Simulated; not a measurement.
# LiAgC2: a listed cell, distorted in several ways

Aim: see how energy, forces, stress and gap of LiAgC2 answer to moves of single atoms, further strains and shifts, swapped elements, other functionals. Nothing is relaxed unless a step says so.

Method: DFT PBEsol, scalar-relativistic, plane waves, PAW.

1 further run of the same task is left out (it didn't finish).

## Step 1: Starting point

The structure is hexagonal, space group P-6m2 (No. 187). Conventional cell: a = 3.842 Å, b = 3.842 Å, c = 5.356 Å, α = 90.00°, β = 90.00°, γ = 120.00°. Li (site symmetry -6m2) has 6 C at 2.30 Å as nearest neighbours. Ag (site symmetry -6m2) is surrounded by 2 C at 2.05 Å. C (site symmetry 3m) is surrounded by 1 C at 1.25 Å.

Coordinates:

```cif
data_structure
_symmetry_space_group_name_H-M 'P 1'
_symmetry_Int_Tables_number 1
_cell_length_a 3.8416
_cell_length_b 3.8416
_cell_length_c 5.3556
_cell_angle_alpha 90.000
_cell_angle_beta 90.000
_cell_angle_gamma 120.000
_cell_volume 68.45
loop_
_atom_site_label
_atom_site_type_symbol
_atom_site_fract_x
_atom_site_fract_y
_atom_site_fract_z
_atom_site_occupancy
Li1 Li 0.00000 0.00000 0.50000 1
Ag1 Ag 0.66667 0.33333 0.00000 1
C1 C 0.66667 0.33333 0.61662 1
C2 C 0.66667 0.33333 0.38338 1
```

The structure comes from the Materials Project (structure only).

## Step 2: A distortion of lower symmetry

The change: strain xx, yy, zz, yz, xz, xy = +1.2, +0.9, -0.5, -0.5, -0.9, +0.2 %; atoms moved by 0.25 Å root mean square, at most 0.36 Å.

input.yaml reads:

```yaml
crystal:
  lattice:
    - [3.8860530421, 0.0082978682, -0.0358421809]
    - [-1.9358403564, 3.3529876698, -1.1052e-05]
    - [-0.0499677107, -0.0288666624, 5.3305318107]
  atoms:
    - { symbol: Li, position: [0.0805234259, 0.040261713, 0.4939892276] }
    - { symbol: Ag, position: [0.6767791014, 0.3383895457, 0.0230912971] }
    - { symbol: C, position: [0.6551194853, 0.3275597376, 0.6467742242] }
    - { symbol: C, position: [0.5875779974, 0.2937889937, 0.336145251] }
basis:
  ecutwfc: 420
kpoints:
  mp_grid: { grid: [9, 9, 6] }
hamiltonian:
  xc: pbesol
scf:
  occupations: { method: gaussian, width: 0.02 }
output:
  forces: true
  stress: true
  eigenvalues: true
  populations: true
  write_density: true
  write_potential: true
  elf: true
  volumetric_format: npy
```

The run is started by

```sh
$ dft run input.yaml --threads 1 --pin off --max-ram 1331MiB --backend cpu --events-out ev --progress --plain --runs-dir out
```

The program printed, cut to the lines that bear on the results:

```text
Warning: 1 symmetry operations that the atoms keep within the bar at which the run's group was sought (crystal.symmetry.tolerance 1.0e-5, or twice it) were not taken beside the 1 unitary ones that the detection took (of a slab, those that keep its plane). If the more symmetric cell is [...]
Warning: RAYON_NUM_THREADS=1 ignored (pool sized by the plan → 1); use --threads N
[...]
Pseudopotentials: kind: paw
Pseudopotential: Li, paw, valence charge 3, recommended cutoff 420 eV (normal), Li.paw
Pseudopotential: Ag, paw, valence charge 19, recommended cutoff 420 eV (normal), Ag.paw
Pseudopotential: C, paw, valence charge 4, recommended cutoff 420 eV (normal), C.paw
Functional definition: PBEsol
[...]
Crystal: 4 atoms, lattice volume = 69.534 Å³
Basis set: ecut = 420 eV, 1363 PW (Γ), exchange–correlation on 54×54×72 points (8 copies of the dense FFT grid, shifted against one another)
Bands: 19, of which v1, the nominal top of the filled ones, is band 15 counted from 1 (14 counted from 0)
Symmetry: 1 space group operations
Space group: P1 (ITA 1), of the structure as read, at distance tolerance 4.1e-5 Å
k-points: 244 of 486 (time reversal used)
[...]
SCF iter   1: F=—  HF=-8212.177808 eV  |F-HF|=—  |Δ(HF+E_count)|=         —  Δρ=8.27e-3  dr2=7.90e-2  ethr=1.77e-3  ⟨swp⟩=5.8  Hψ=20641  notcnv=0
[...]
SCF iter   7: F=-8212.166161 eV  HF=-8212.166161 eV  |F-HF|=1.92e-8  |Δ(HF+E_count)|=   4.31e-7  Δρ=9.83e-6  dr2=8.40e-8  ethr=3.33e-10  ⟨swp⟩=6.6  Hψ=30125  notcnv=0
[...]
SCF converged after 7 iterations
Free energy (F): -8212.166161 eV
[...]
E sigma→0 (E₀):  -8212.166054 eV
Entropy (-TS):   -0.000214 eV (-0.053 meV/atom)
Fermi energy:    4.322020 eV
[...]
--- Forces (eV/Å), atoms counted from 1 ---
  atom   1  Li    -1.76491672    -1.01898074     0.34891860
  atom   2  Ag     0.55629513     0.32120152    -7.17026445
  atom   3  C     -0.18206343    -0.10508181    -9.68649612
  atom   4  C      1.39080529     0.80293045    16.50771993
[...]
--- Stress (GPa, compression-positive) ---
        3.331296       3.235308      -9.671315
        3.235309      -0.404457      -5.583729
       -9.671323      -5.583734      -6.861271
  P = ⅓ Tr σ = -1.3115 GPa (-13.115 kbar)
--- Band table (eV; the first three rows and the last of 244) ---
  k-point 0: bands = ["-88.0438", "-52.0162", "-51.3142", "-51.3077", "-39.7618", "-7.8453", "-3.3772", "-2.1862", "-0.9258", "-0.7037", "0.0967", "0.1015", "1.1327", "3.0944", "3.5748", "7.5779", "8.3037", "10.4972", "11.3426"]
[...]
--- Löwdin populations: 4 sites ---
  site symbol       q [e]
     0     Li      2.3193
     1     Ag     18.2869
     2      C      4.6374
     3      C      4.6338
  spilling = 0.004086 (of n_electrons = 30.000000)
```

It took 77 s on 1 thread of an x86-64 CPU, shared host; peak memory 0.59 GiB.

Per atom:

| atom | Löwdin electrons |
| --- | --- |
| Li1 | 2.32 |
| Ag2 | 18.29 |
| C3 | 4.64 |
| C4 | 4.63 |

Axes a, b and c in the maps are those of this run's conventional cell (a, b, c = 6.740, 3.872, 5.331 Å).

Density in a lattice plane of the grid's cell (edges 6.74 and 5.33 Å, at 0.500 of the third edge), which holds Li and Ag and C.

Ten even steps from '0' (0.01 e/Å³) to '9' (19.29 e/Å³):
```
003786200000000000000000
001332100000000000000000
000000000000000000000000
000001000000000000000000
000000000000000000000000
000000000000000000000000
000000000012100000000000
000000000024200000000000
000000000001000000000000
000000000000000000000000
000000000000000000000000
000000000000000000000000
000000000000000000000000
000010000000000000000000
001343100000000000000000
013897300000000000000000
```
Columns run along the first of these edges and rows up along the second, over one cell in 24 and 16 even steps from the bottom left corner. Atoms in the plane (fractional): Li at (0.46, 0.51), Ag at (0.16, 0.98), C at (0.17, 0.35), C at (0.21, 0.66).

ELF in the same plane.

Ten even steps from '0' (0.01) to '9' (0.98):
```
245787532210000000000001
234554322210000000000001
222334445420000000000001
245788888630000000000001
357731488610000000000001
356631477201100000000001
356777775159930000000001
467888873189950000000002
567766773049820000000002
677402675101000000000003
677534776300000000000003
578899875300000000000002
234444433200000000000001
112232222100000000000001
234665432110000000000001
245787532210000000000001
```
Columns run along the first of these edges and rows up along the second, over one cell in 24 and 16 even steps from the bottom left corner. Atoms in the plane (fractional): Li at (0.46, 0.51), Ag at (0.16, 0.98), C at (0.17, 0.35), C at (0.21, 0.66).

Both are smooth fields of the valence electrons: close to the nuclei they are not physical.

Maxima of ELF outside the ion cores: 0.90 in the shell around C, 0.6 Å from C; 0.84 beside C, off the lines to its neighbours, 0.8 Å from C; 0.82 on the C–C line, 0.8 Å from C.

Sizes of the forces (eV/Å): Li1 2.07, Ag2 7.20, C3 9.69, C4 16.59.

## Step 3: Substitution of an element, cell strained: Ag → Mo, first probe

The change: Mo takes all sites of Ag, and lengths are scaled by 1.013 as a first guess of the size; strain xx, yy, zz, yz, xz, xy = +0.2, +0.2, -5.8, +0.0, +0.0, +0.0 %; atoms moved by 0.25 Å root mean square, at most 0.35 Å.

input.yaml reads:

```yaml
crystal:
  lattice:
    - [3.8974972125, 0.0, 0.0]
    - [-1.9487486063, 3.3753315972, 0.0]
    - [0.0, 0.0, 5.1080959896]
  atoms:
    - { symbol: Li, position: [0.0, 0.0, 0.5] }
    - { symbol: Mo, position: [0.66666667, 0.33333333, 0.0] }
    - { symbol: C, position: [0.66666667, 0.33333333, 0.6826386947] }
    - { symbol: C, position: [0.66666667, 0.33333333, 0.3173613053] }
basis:
  ecutwfc: 420
kpoints:
  mp_grid: { grid: [6, 6, 4] }
hamiltonian:
  xc: pbesol
scf:
  occupations: { method: gaussian, width: 0.1 }
output:
  forces: true
  stress: true
  eigenvalues: true
```

The run is started by

```sh
$ dft run input.yaml --threads 1 --pin off --max-ram 1331MiB --backend cpu --events-out ev --progress --plain --runs-dir out
```

The program printed, cut to the lines that bear on the results:

```text
Warning: RAYON_NUM_THREADS=1 ignored (pool sized by the plan → 1); use --threads N
[...]
Pseudopotentials: kind: paw
Pseudopotential: Li, paw, valence charge 3, recommended cutoff 420 eV (normal), Li.paw
Pseudopotential: Mo, paw, valence charge 14, recommended cutoff 420 eV (normal), Mo.paw
Pseudopotential: C, paw, valence charge 4, recommended cutoff 420 eV (normal), C.paw
Functional definition: PBEsol
[...]
Crystal: 4 atoms, lattice volume = 67.199 Å³
Basis set: ecut = 420 eV, 1313 PW (Γ), exchange–correlation on 54×54×72 points (8 copies of the dense FFT grid, shifted against one another)
Bands: 17, of which v1, the nominal top of the filled ones, is band 13 counted from 1 (12 counted from 0)
Symmetry: 12 space group operations
Space group: P-6m2 (ITA 187), of the structure as read, at distance tolerance 4.1e-5 Å
k-points: 21 of 144 (time reversal used)
[...]
SCF converged after 8 iterations
Free energy (F): -5583.513710 eV
[...]
E sigma→0 (E₀):  -5583.506373 eV
Entropy (-TS):   -0.014675 eV (-3.669 meV/atom)
Fermi energy:    5.248367 eV
[...]
--- Forces (eV/Å), atoms counted from 1 ---
  atom   1  Li    -0.00000000     0.00000000     0.00000000
  atom   2  Mo     0.00000000    -0.00000000     0.00000000
  atom   3  C     -0.00000000     0.00000000   -13.68138842
  atom   4  C      0.00000000     0.00000000    13.68138842
[...]
--- Stress (GPa, compression-positive) ---
      -12.776645       0.000000       0.000000
        0.000000     -12.776645       0.000000
        0.000000       0.000000      69.186328
  P = ⅓ Tr σ = 14.5443 GPa (145.443 kbar)
--- Band table (eV; the first three rows and the last of 21) ---
  k-point 0: bands = ["-55.7444", "-39.3616", "-31.2440", "-29.6057", "-29.6057", "-6.7473", "-0.9128", "-0.0473", "1.9380", "1.9380", "3.2899", "4.1444", "4.1444", "5.1736", "5.1736", "11.8271", "12.2576"]
[...]
```

Wall time 7.1 s (1 thread of an x86-64 CPU, shared host); peak memory 0.35 GiB.

## Step 4: One element swapped, cell strained: Ag → Mo

Changes to input.yaml since step 3:

```diff
@@ -13,3 +13,3 @@
 kpoints:
-  mp_grid: { grid: [6, 6, 4] }
+  mp_grid: { grid: [12, 12, 8] }
 hamiltonian:
```

The run is started by

```sh
$ dft run input.yaml --threads 1 --pin off --max-ram 1331MiB --backend cpu --events-out ev --progress --plain --runs-dir out
```

The program printed, cut to the lines that bear on the results:

```text
Warning: RAYON_NUM_THREADS=1 ignored (pool sized by the plan → 1); use --threads N
[...]
Pseudopotentials: kind: paw
Pseudopotential: Li, paw, valence charge 3, recommended cutoff 420 eV (normal), Li.paw
Pseudopotential: Mo, paw, valence charge 14, recommended cutoff 420 eV (normal), Mo.paw
Pseudopotential: C, paw, valence charge 4, recommended cutoff 420 eV (normal), C.paw
Functional definition: PBEsol
[...]
Crystal: 4 atoms, lattice volume = 67.199 Å³
Basis set: ecut = 420 eV, 1313 PW (Γ), exchange–correlation on 54×54×72 points (8 copies of the dense FFT grid, shifted against one another)
Bands: 17, of which v1, the nominal top of the filled ones, is band 13 counted from 1 (12 counted from 0)
Symmetry: 12 space group operations
Space group: P-6m2 (ITA 187), of the structure as read, at distance tolerance 4.1e-5 Å
k-points: 95 of 1152 (time reversal used)
[...]
SCF converged after 8 iterations
Free energy (F): -5583.434937 eV
[...]
E sigma→0 (E₀):  -5583.426806 eV
Entropy (-TS):   -0.016262 eV (-4.065 meV/atom)
Fermi energy:    5.263460 eV
[...]
--- Forces (eV/Å), atoms counted from 1 ---
  atom   1  Li     0.00000000     0.00000000     0.00000000
  atom   2  Mo     0.00000000     0.00000000     0.00000000
  atom   3  C     -0.00000000    -0.00000000   -13.87872356
  atom   4  C     -0.00000000    -0.00000000    13.87872356
[...]
--- Stress (GPa, compression-positive) ---
      -12.657166       0.000000       0.000000
        0.000000     -12.657166       0.000000
        0.000000       0.000000      73.530314
  P = ⅓ Tr σ = 16.0720 GPa (160.720 kbar)
--- Band table (eV; the first three rows and the last of 95) ---
  k-point 0: bands = ["-55.6878", "-39.3818", "-31.1634", "-29.5673", "-29.5673", "-6.7089", "-0.8505", "-0.0204", "1.9720", "1.9720", "3.3008", "4.1650", "4.1650", "5.1910", "5.1910", "11.8318", "12.2567"]
[...]
```

It took 22 s on 1 thread of an x86-64 CPU, shared host; peak memory 0.43 GiB.

(Continued in part 2 of 2.)
